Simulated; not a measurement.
# C₂H₅F₃OSn: single points with varied inputs

Aim: run C₂H₅F₃OSn under a spread of inputs, and see what each costs and gives.

The runs use an electronic-structure code, Gaussian basis; the settings change from run to run.

## (1) The relaxed structure

An earlier PBE0-D4 in a triple-zeta def2 set relaxation fixed the geometry. Sn takes a core potential in def2 sets; no spin-orbit term is included.

12 atoms, charge 0, spin multiplicity 1.

Atoms are counted from 1 here; the program's logs count them from 0.

Bond lengths: C1–C2 1.506 Å, C1–H8 1.091 Å, C1–H9 1.093 Å, C1–H10 1.091 Å, C2–O3 1.433 Å, C2–H11 1.096 Å, C2–H12 1.096 Å, O3–Sn4 1.916 Å, Sn4–F5 1.891 Å, Sn4–F6 1.882 Å, Sn4–F7 1.891 Å. Angles: C2–C1–H8 110.6°, C2–C1–H9 109.9°, C2–C1–H10 110.6°, H8–C1–H9 108.5°, H8–C1–H10 108.6°, H9–C1–H10 108.5°, C1–C2–O3 107.7°, C1–C2–H11 110.4°, C1–C2–H12 110.4°, O3–C2–H11 110.1°, O3–C2–H12 110.1°, H11–C2–H12 108.0°, C2–O3–Sn4 120.4°, O3–Sn4–F5 112.5°, O3–Sn4–F6 109.8°, O3–Sn4–F7 112.5°, F5–Sn4–F6 107.9°, F5–Sn4–F7 106.0° and more.

## (2) wB97X-V/def2-SVPD

Options: charge +1, multiplicity 2, a point charge of 1.00 e beside it, the search for lower states set to light.

File in.yaml:

```yaml
crystal:
  periodic: [false, false, false]
  atoms:
    - {symbol: C, position_ang: [-0.000800, -0.758827, 1.915137]}
    - {symbol: C, position_ang: [0.381898, -0.517979, 0.478645]}
    - {symbol: O, position_ang: [-0.514940, 0.466028, -0.052134]}
    - {symbol: Sn, position_ang: [-0.349338, 1.047062, -1.869953]}
    - {symbol: F, position_ang: [-0.553174, -0.370595, -3.104089]}
    - {symbol: F, position_ang: [-1.665839, 2.337383, -2.249623]}
    - {symbol: F, position_ang: [1.339241, 1.816274, -2.232576]}
    - {symbol: H, position_ang: [-1.027262, -1.123034, 1.983139]}
    - {symbol: H, position_ang: [0.663163, -1.506295, 2.356376]}
    - {symbol: H, position_ang: [0.080802, 0.162728, 2.493895]}
    - {symbol: H, position_ang: [0.306997, -1.447273, -0.098000]}
    - {symbol: H, position_ang: [1.416155, -0.160575, 0.413183]}
basis:
  gaussian: {orbitals: def2-SVPD, point_charges: [{charge: 1.00, position_ang: [5.288, -0.798, -0.070]}]}
total_charge: 1
magnetization: {spin_polarized: true, initial_magnetization: 1}
hamiltonian: {xc: {name: wB97X-V}}
scf: {lower_state_search: light}
output: {forces: true}
```

Run with:

```sh
$ dft run in.yaml --threads 4 --pin off --events-out ev --progress --plain --max-ram 11315MiB
```

The log of the run (excerpt; [...] marks lines left out):

```text
Functional definition: wB97X-V
  name "wB97X-V"
  cite "Mardirossian & Head-Gordon, Phys. Chem. Chem. Phys. 16, 9904 (2014) doi:10.1039/C3CP54374A"
  cite "Becke, J. Chem. Phys. 107, 8554 (1997) doi:10.1063/1.475007"
  cite "Vydrov & Van Voorhis, J. Chem. Phys. 133, 244103 (2010) doi:10.1063/1.3521275"
[...]
      + integral(e_c_pw_opposite_spin*poly(b97_u_opposite, cos0, cos1)) + vv10(b, c)
1791 factors; their error is unknown
664 factors; integrals over basis functions are off by at most 1.6e-5 eV
[...]
mean field -18159.69598874 eV, -667.3565185022 hartree, gradient 1.6e-5 eV, S^2 0.755238; 2 other end points of the search recorded, 0 dependent functions left out
[...]
reference -18159.69598584 eV, -667.3565183955 hartree; 37, 36 occupied and 167, 168 virtual orbitals, 1791 factors
Total energy: -18159.69598584 eV, -667.3565183955 hartree
Atom 0 at    -0.000800    -0.758827     1.915137 Å, force     0.302893    -0.279114    -0.185768 eV/Å
Atom 1 at     0.381898    -0.517979     0.478645 Å, force    -2.220196     1.425927     2.264910 eV/Å
Atom 2 at    -0.514940     0.466028    -0.052134 Å, force     1.237516    -2.406755     3.035478 eV/Å
Atom 3 at    -0.349338     1.047062    -1.869953 Å, force    -0.623400     2.133469    -5.125074 eV/Å
Atom 4 at    -0.553174    -0.370595    -3.104089 Å, force     0.104256    -0.444514     0.476100 eV/Å
Atom 5 at    -1.665839     2.337383    -2.249623 Å, force    -0.098348    -0.022376     0.429669 eV/Å
Atom 6 at     1.339241     1.816274    -2.232576 Å, force     0.493523    -0.185111     0.587102 eV/Å
Atom 7 at    -1.027262    -1.123034     1.983139 Å, force    -0.328651    -0.127738     0.058817 eV/Å
Atom 8 at     0.663163    -1.506295     2.356376 Å, force     0.124970    -0.209062     0.101471 eV/Å
Atom 9 at     0.080802     0.162728     2.493895 Å, force     0.002602     0.320910     0.186480 eV/Å
Atom 10 at     0.306997    -1.447273    -0.098000 Å, force    -0.066717    -0.546900    -1.044184 eV/Å
Atom 11 at     1.416155    -0.160575     0.413183 Å, force     0.587651     0.377073    -0.730722 eV/Å
Dipole moment:     0.134603    -0.951181     1.704389 e Å
```

Wall time 79 s (4 threads of Arm Neoverse V1, shared host); peak memory 1.9 GiB.

Largest force 5.586 eV/Å, ⟨S²⟩ 0.755.

## (3) B3LYP/def2-SVPD

This run has a grid of angular degree 23, the search for lower states set to full.

in.yaml, as its differences from that of step 2:

```diff
@@ -16,7 +16,5 @@
 basis:
-  gaussian: {orbitals: def2-SVPD, point_charges: [{charge: 1.00, position_ang: [5.288, -0.798, -0.070]}]}
-total_charge: 1
-magnetization: {spin_polarized: true, initial_magnetization: 1}
-hamiltonian: {xc: {name: wB97X-V}}
-scf: {lower_state_search: light}
+  gaussian: {orbitals: def2-SVPD, final_grid: {core_spheres: 8, valence_spheres: 7, degree: 23}}
+hamiltonian: {xc: {name: B3LYP}}
+scf: {lower_state_search: full}
 output: {forces: true}
```

The command is unchanged.

The log of the run (excerpt; [...] marks lines left out):

```text
Functional definition: B3LYP
  name "B3LYP"
  cite "Stephens, Devlin, Chabalowski & Frisch, J. Phys. Chem. 98, 11623 (1994) doi:10.1021/j100096a001"
  cite "Becke, Phys. Rev. A 38, 3098 (1988) doi:10.1103/PhysRevA.38.3098"
  cite "Lee, Yang & Parr, Phys. Rev. B 37, 785 (1988) doi:10.1103/PhysRevB.37.785"
  cite "Vosko, Wilk & Nusair, Can. J. Phys. 58, 1200 (1980) doi:10.1139/p80-159"
[...]
1800 factors; their error is unknown
[...]
mean field -18180.14292513 eV, -668.1079295550 hartree, gradient 2.6e-5 eV, S^2 0.000000; 0 other end points of the search recorded, 0 dependent functions left out
[...]
reference -18180.14322744 eV, -668.1079406648 hartree; 37, 37 occupied and 167, 167 virtual orbitals, 1800 factors
Total energy: -18180.14322744 eV, -668.1079406648 hartree
Atom 0 at    -0.000800    -0.758827     1.915137 Å, force     0.007147    -0.037878     0.079792 eV/Å
[...]
Atom 2 at    -0.514940     0.466028    -0.052134 Å, force    -0.200205    -0.113949     0.719520 eV/Å
Atom 3 at    -0.349338     1.047062    -1.869953 Å, force    -0.057103    -0.063766     0.281881 eV/Å
Atom 4 at    -0.553174    -0.370595    -3.104089 Å, force    -0.129150    -0.890036    -0.794942 eV/Å
Atom 5 at    -1.665839     2.337383    -2.249623 Å, force    -0.842593     0.826342    -0.243233 eV/Å
Atom 6 at     1.339241     1.816274    -2.232576 Å, force     1.066696     0.492221    -0.243437 eV/Å
Atom 7 at    -1.027262    -1.123034     1.983139 Å, force    -0.232006    -0.081834     0.021217 eV/Å
Atom 8 at     0.663163    -1.506295     2.356376 Å, force     0.143612    -0.163093     0.098893 eV/Å
Atom 9 at     0.080802     0.162728     2.493895 Å, force     0.015913     0.205993     0.135636 eV/Å
Atom 10 at     0.306997    -1.447273    -0.098000 Å, force    -0.016046    -0.178132    -0.124444 eV/Å
Atom 11 at     1.416155    -0.160575     0.413183 Å, force     0.202951     0.075614    -0.023231 eV/Å
Dipole moment:     0.167502    -0.364554     0.553493 e Å
```

It took 5.5 s on 4 threads of Arm Neoverse V1, shared host; peak memory 0.73 GiB.

Largest force 1.205 eV/Å, dipole 3.28 D.

## (4) HF/def2-TZVPD

Options: multiplicity 3, the search for lower states set to off.

in.yaml, as its differences from that of step 3:

```diff
@@ -16,5 +16,5 @@
 basis:
-  gaussian: {orbitals: def2-SVPD, final_grid: {core_spheres: 8, valence_spheres: 7, degree: 23}}
-hamiltonian: {xc: {name: B3LYP}}
-scf: {lower_state_search: full}
-output: {forces: true}
+  gaussian: {orbitals: def2-TZVPD}
+magnetization: {spin_polarized: true, initial_magnetization: 2}
+hamiltonian: {xc: {name: HF}}
+scf: {lower_state_search: off}
```

Same command.

The log of the run:

```text
Functional definition: HF
  name "HF"
  cite "Fock, Z. Phys. 61, 126 (1930) doi:10.1007/BF01340294"
  parent pbe
  exchange = exact_x
  correlation = 0
these checks for a lower state are left out or cut short: stability, starts, cluster_reference, orbital_swaps, neighbouring_geometries, increment
2218 factors; their error is unknown
mean field evaluation 1: about -18094.7731 eV, gradient 4.2e1 eV
mean field evaluation 2: about -18099.5734 eV, gradient 3.2e1 eV
mean field evaluation 4: about -18103.1712 eV, gradient 3.7e0 eV
mean field evaluation 8: about -18103.6380 eV, gradient 1.6e-1 eV
mean field evaluation 16: about -18104.0500 eV, gradient 2.1e-6 eV
mean field -18104.04997081 eV, -665.3115650613 hartree, gradient 2.1e-6 eV, S^2 2.016637; 0 other end points of the search recorded, 0 dependent functions left out
reference -18104.04997081 eV, -665.3115650613 hartree; 38, 36 occupied and 297, 299 virtual orbitals, 2218 factors
Total energy: -18104.04997081 eV, -665.3115650613 hartree
Checks for a lower state left out: stability, starts, cluster_reference, orbital_swaps, neighbouring_geometries, increment
```

Run time: 16 s. Hardware: 4 threads of Arm Neoverse V1, shared host; peak memory 1.7 GiB.

⟨S²⟩ 2.017.

## (5) rPW86-PBE/def2-TZVPD

This run has atoms shaken by 0.03 Å, a grid of angular degree 47, D3(BJ) dispersion, the search for lower states set to full.

File in.yaml:

```yaml
crystal:
  periodic: [false, false, false]
  atoms:
    - {symbol: C, position_ang: [-0.029712, -0.759731, 1.864531]}
    - {symbol: C, position_ang: [0.350426, -0.569220, 0.485290]}
    - {symbol: O, position_ang: [-0.476985, 0.480418, -0.059968]}
    - {symbol: Sn, position_ang: [-0.391101, 1.053516, -1.805140]}
    - {symbol: F, position_ang: [-0.567789, -0.397102, -3.104885]}
    - {symbol: F, position_ang: [-1.621795, 2.343998, -2.260433]}
    - {symbol: F, position_ang: [1.298052, 1.800643, -2.195588]}
    - {symbol: H, position_ang: [-0.993982, -1.115704, 1.944312]}
    - {symbol: H, position_ang: [0.716038, -1.544153, 2.382091]}
    - {symbol: H, position_ang: [0.133053, 0.175934, 2.527920]}
    - {symbol: H, position_ang: [0.316526, -1.452872, -0.113617]}
    - {symbol: H, position_ang: [1.410371, -0.157294, 0.406344]}
basis:
  gaussian: {orbitals: def2-TZVPD, final_grid: {core_spheres: 20, valence_spheres: 16, degree: 47}}
hamiltonian: {xc: {name: rPW86-PBE}, dispersion: d3bj}
scf: {lower_state_search: full}
```

Same command.

The log of the run:

```text
Functional definition: rPW86-PBE
  name "rPW86-PBE"
  cite "Murray, Lee & Langreth, J. Chem. Theory Comput. 5, 2754 (2009) doi:10.1021/ct900365q"
  cite "Perdew, Burke & Ernzerhof, Phys. Rev. Lett. 77, 3865 (1996) doi:10.1103/PhysRevLett.77.3865"
  parent pbe
  exchange = rpw86_x
  correlation = pbe_c
1782 factors; their error is unknown
mean field evaluation 1: about -18198.5536 eV, gradient 1.1e2 eV
mean field evaluation 2: about -18100.9266 eV, gradient 2.4e2 eV
mean field evaluation 4: about -18218.3323 eV, gradient 3.0e1 eV
mean field evaluation 8: about -18219.7523 eV, gradient 5.3e-1 eV
mean field evaluation 16: about -18219.7133 eV, gradient 7.1e-3 eV
mean field -18219.71333185 eV, -669.5621151801 hartree, gradient 6.9e-5 eV, S^2 0.000000; 0 other end points of the search recorded, 0 dependent functions left out
reference -18219.71350018 eV, -669.5621213664 hartree; 37, 37 occupied and 298, 298 virtual orbitals, 1782 factors
Total energy: -18219.94522909 eV, -669.5706372466 hartree
```

Wall time 12 s (4 threads of Arm Neoverse V1, shared host); peak memory 0.62 GiB.

(Part 1 of 2 ends here.)
